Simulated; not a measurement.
# Molecular dynamics of RbSrSiHO4

Input file:

```yaml
accuracy: low
crystal:
  lattice:
    - [5.97382, 0.0, 0.0]
    - [0.0, 8.071996, 0.0]
    - [-2.942935, 0.0, 5.255042]
  atoms:
    - { symbol: Rb, position: [0.64699152, 0.24437613, 0.28413619] }
    - { symbol: Rb, position: [0.35704895, 0.70187314, 0.70518461] }
    - { symbol: Sr, position: [0.96788149, 0.47880548, 0.971639] }
    - { symbol: Sr, position: [0.01777753, 0.96411038, -0.00077746] }
    - { symbol: Si, position: [0.27545782, 0.24026483, 0.6192425] }
    - { symbol: Si, position: [0.6656875, 0.73162063, 0.34518498] }
    - { symbol: H, position: [0.44651818, 0.00692774, 0.54873946] }
    - { symbol: H, position: [0.48821855, 0.48875508, 0.45112408] }
    - { symbol: O, position: [0.07634775, 0.25586957, 0.74990193] }
    - { symbol: O, position: [0.82262042, 0.74883507, 0.1929434] }
    - { symbol: O, position: [0.10309977, 0.2101989, 0.3280555] }
    - { symbol: O, position: [0.83696293, 0.68072165, 0.63171159] }
    - { symbol: O, position: [0.47792251, 0.38588847, 0.66822875] }
    - { symbol: O, position: [0.48731379, 0.89551129, 0.30974095] }
    - { symbol: O, position: [0.42267917, 0.05375322, 0.69416914] }
    - { symbol: O, position: [0.47953372, 0.544747, 0.2794876] }
basis:
  ecutwfc: 420.0
kpoints:
  mp_grid: { grid: [2, 1, 2] }
hamiltonian:
  xc: pbe
scf:
  occupations: { method: fermi_dirac, width: 0.05 }
  lower_state_search: "off"
md:
  timestep: 0.75
  n_steps: 300
  ensemble: nvt_langevin
  temperature: 910.0
  initial_velocities: maxwell_boltzmann
  seed: 443761
  friction: 0.02
```

Launched with:

```bash
$ dft run input.yaml --threads 1 --pin off --max-ram 3072MiB --backend cpu --events-out ev --progress --plain --runs-dir out
```

It goes on from the last frame of an earlier run, with new velocities.

Output, in part (step lines):

```
md step     0: t =     0.00 fs  T =   853.1 K  F+E_penalty+E_count = -19481.90579151 eV  E_kin = 1.764399 eV  (9 SCF iters)
md step     1: t =     0.75 fs  T =   819.5 K  F+E_penalty+E_count = -19481.97871188 eV  E_kin = 1.694823 eV  (8 SCF iters)
md step     2: t =     1.50 fs  T =   790.3 K  F+E_penalty+E_count = -19482.04115005 eV  E_kin = 1.634533 eV  (8 SCF iters)
md step     3: t =     2.25 fs  T =   796.2 K  F+E_penalty+E_count = -19482.05472416 eV  E_kin = 1.646668 eV  (8 SCF iters)
md step     4: t =     3.00 fs  T =   783.5 K  F+E_penalty+E_count = -19482.00788574 eV  E_kin = 1.620427 eV  (8 SCF iters)
md step     5: t =     3.75 fs  T =   787.9 K  F+E_penalty+E_count = -19481.96252820 eV  E_kin = 1.629552 eV  (6 SCF iters)
md step     6: t =     4.50 fs  T =   832.9 K  F+E_penalty+E_count = -19481.99356128 eV  E_kin = 1.722480 eV  (7 SCF iters)
md step     7: t =     5.25 fs  T =   834.2 K  F+E_penalty+E_count = -19482.10700150 eV  E_kin = 1.725334 eV  (7 SCF iters)
[... lines left out ...]
md step   299: t =   224.25 fs  T =   835.9 K  F+E_penalty+E_count = -19482.17538994 eV  E_kin = 1.728861 eV  (6 SCF iters)
md step   300: t =   225.00 fs  T =   851.5 K  F+E_penalty+E_count = -19482.14323172 eV  E_kin = 1.760935 eV  (8 SCF iters)
```

The steps, from the saved trajectory:

| time (fs) | T (K) | potential energy less start (eV) |
| --- | --- | --- |
| 0.0 | 853 | 0.000 |
| 7.5 | 911 | -0.415 |
| 15.0 | 1024 | -0.591 |
| 22.5 | 753 | -0.228 |
| 30.0 | 1020 | -0.193 |
| 37.5 | 1008 | -0.034 |
| 45.0 | 988 | 0.180 |
| 52.5 | 1012 | -0.155 |
| 60.0 | 1065 | -0.117 |
| 67.5 | 923 | 0.140 |
| 75.0 | 1105 | -0.158 |
| 82.5 | 860 | 0.198 |
| 90.0 | 566 | 0.211 |
| 97.5 | 615 | 0.188 |
| 105.0 | 747 | 0.228 |
| 112.5 | 1015 | -0.012 |
| 120.0 | 752 | 0.187 |
| 127.5 | 879 | -0.059 |
| 135.0 | 806 | -0.065 |
| 142.5 | 855 | -0.422 |
| 150.0 | 1168 | -0.715 |
| 157.5 | 899 | -0.444 |
| 165.0 | 954 | -0.415 |
| 172.5 | 1065 | -0.692 |
| 180.0 | 518 | -0.048 |
| 187.5 | 868 | -0.377 |
| 195.0 | 913 | -0.158 |
| 202.5 | 636 | 0.418 |
| 210.0 | 914 | -0.321 |
| 217.5 | 818 | -0.294 |
| 225.0 | 851 | -0.237 |

The run went to its last step. A run of 0.23 ps of so small a system gives no equilibrium averages. Limits of this set-up: coarse k mesh, low accuracy level.

Mean squared displacements from the first frame to the last, about the centre of mass: Rb 0.15 Å², Sr 0.03 Å², Si 0.03 Å², H 0.26 Å², O 0.21 Å².

Last frame:

```xyz
16
Lattice="5.9738 0.0000 0.0000 0.0000 8.0720 0.0000 -2.9429 0.0000 5.2550" Properties=species:S:1:pos:R:3
Rb 3.021 2.058 1.637
Rb -0.057 6.296 3.555
Sr 2.989 3.869 4.912
Sr 0.070 7.888 -0.163
Si -0.033 1.932 3.098
Si 3.031 6.019 1.873
H 1.745 0.005 2.700
H 1.560 4.299 2.341
O -1.143 1.756 4.237
O 4.494 5.936 1.189
O -0.371 1.879 1.513
O 3.001 5.888 3.493
O 1.041 3.185 3.474
O 2.053 7.200 1.433
O 1.276 0.563 3.492
O 1.926 4.583 1.528
```

The run took 16 min on 1 thread of Arm Neoverse V1, on a shared host, peak memory 0.58 GiB.
